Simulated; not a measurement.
**F⁺ in [He] 2s2 2p4: an all-electron calculation**

Aim: the levels, the sizes of the orbitals and the parts of the energy of the fluorine ion F+.

Program: a radial shooting solver on a logarithmic mesh, Libxc functionals. Level of theory: Dirac Kohn-Sham, PBE, spin-unpolarised, spherical densities, finite nucleus; open shells fill j = l - 1/2 first. These are calculated values, not measurements, unless marked.

**1. The system**

```
element            : fluorine (Z = 9)
charge             : +1
electrons          : 8
configuration      : [He] 2s2 2p4
nuclear rms radius : 2.8976 fm
```

**2. The calculation**

The run's settings:

```text
Z 9
configuration [He] 2s2 2p4
relativity Dirac
functional pbe,pbe
spin unpolarised
j_filling energy
nucleus finite rms 2.8976 fm
c 137.035999084
```

On the command line:

```bash
$ python run_ks.py task.json out
```

All runs below come from this command, one after another.

What does the calculation give?

**Answer**, as computed:

```
                        quantity                    value
                    total energy        -99.03362 hartree
exchange-correlation share of it                   9.80 %
                            −T/E                   0.9997
          highest occupied level        2p3/2, -28.275 eV
    most extended occupied level  2p3/2, <r> = 0.984 bohr
 radius at density 0.001 e/bohr³                2.75 bohr
    maxima of the radial density                        2
         ionisation energy, NIST         34.971 (exp.) eV
```

What this shows: 2 principal shells are occupied and 2 maxima appear in the radial density. Minus the highest eigenvalue, 28.275 eV, is 81 % of the tabulated ionisation energy (34.971 eV); the potential of a semilocal functional falls off too fast, so its top eigenvalue is too shallow. Spin polarisation and multiplet splitting are left out.

**Sources of the measured values.**

NIST reports: ionisation energy of F⁺ 34.9708 eV.

Time and hardware: the run behind this took 0.04 s of wall time on one thread (processor not recorded).
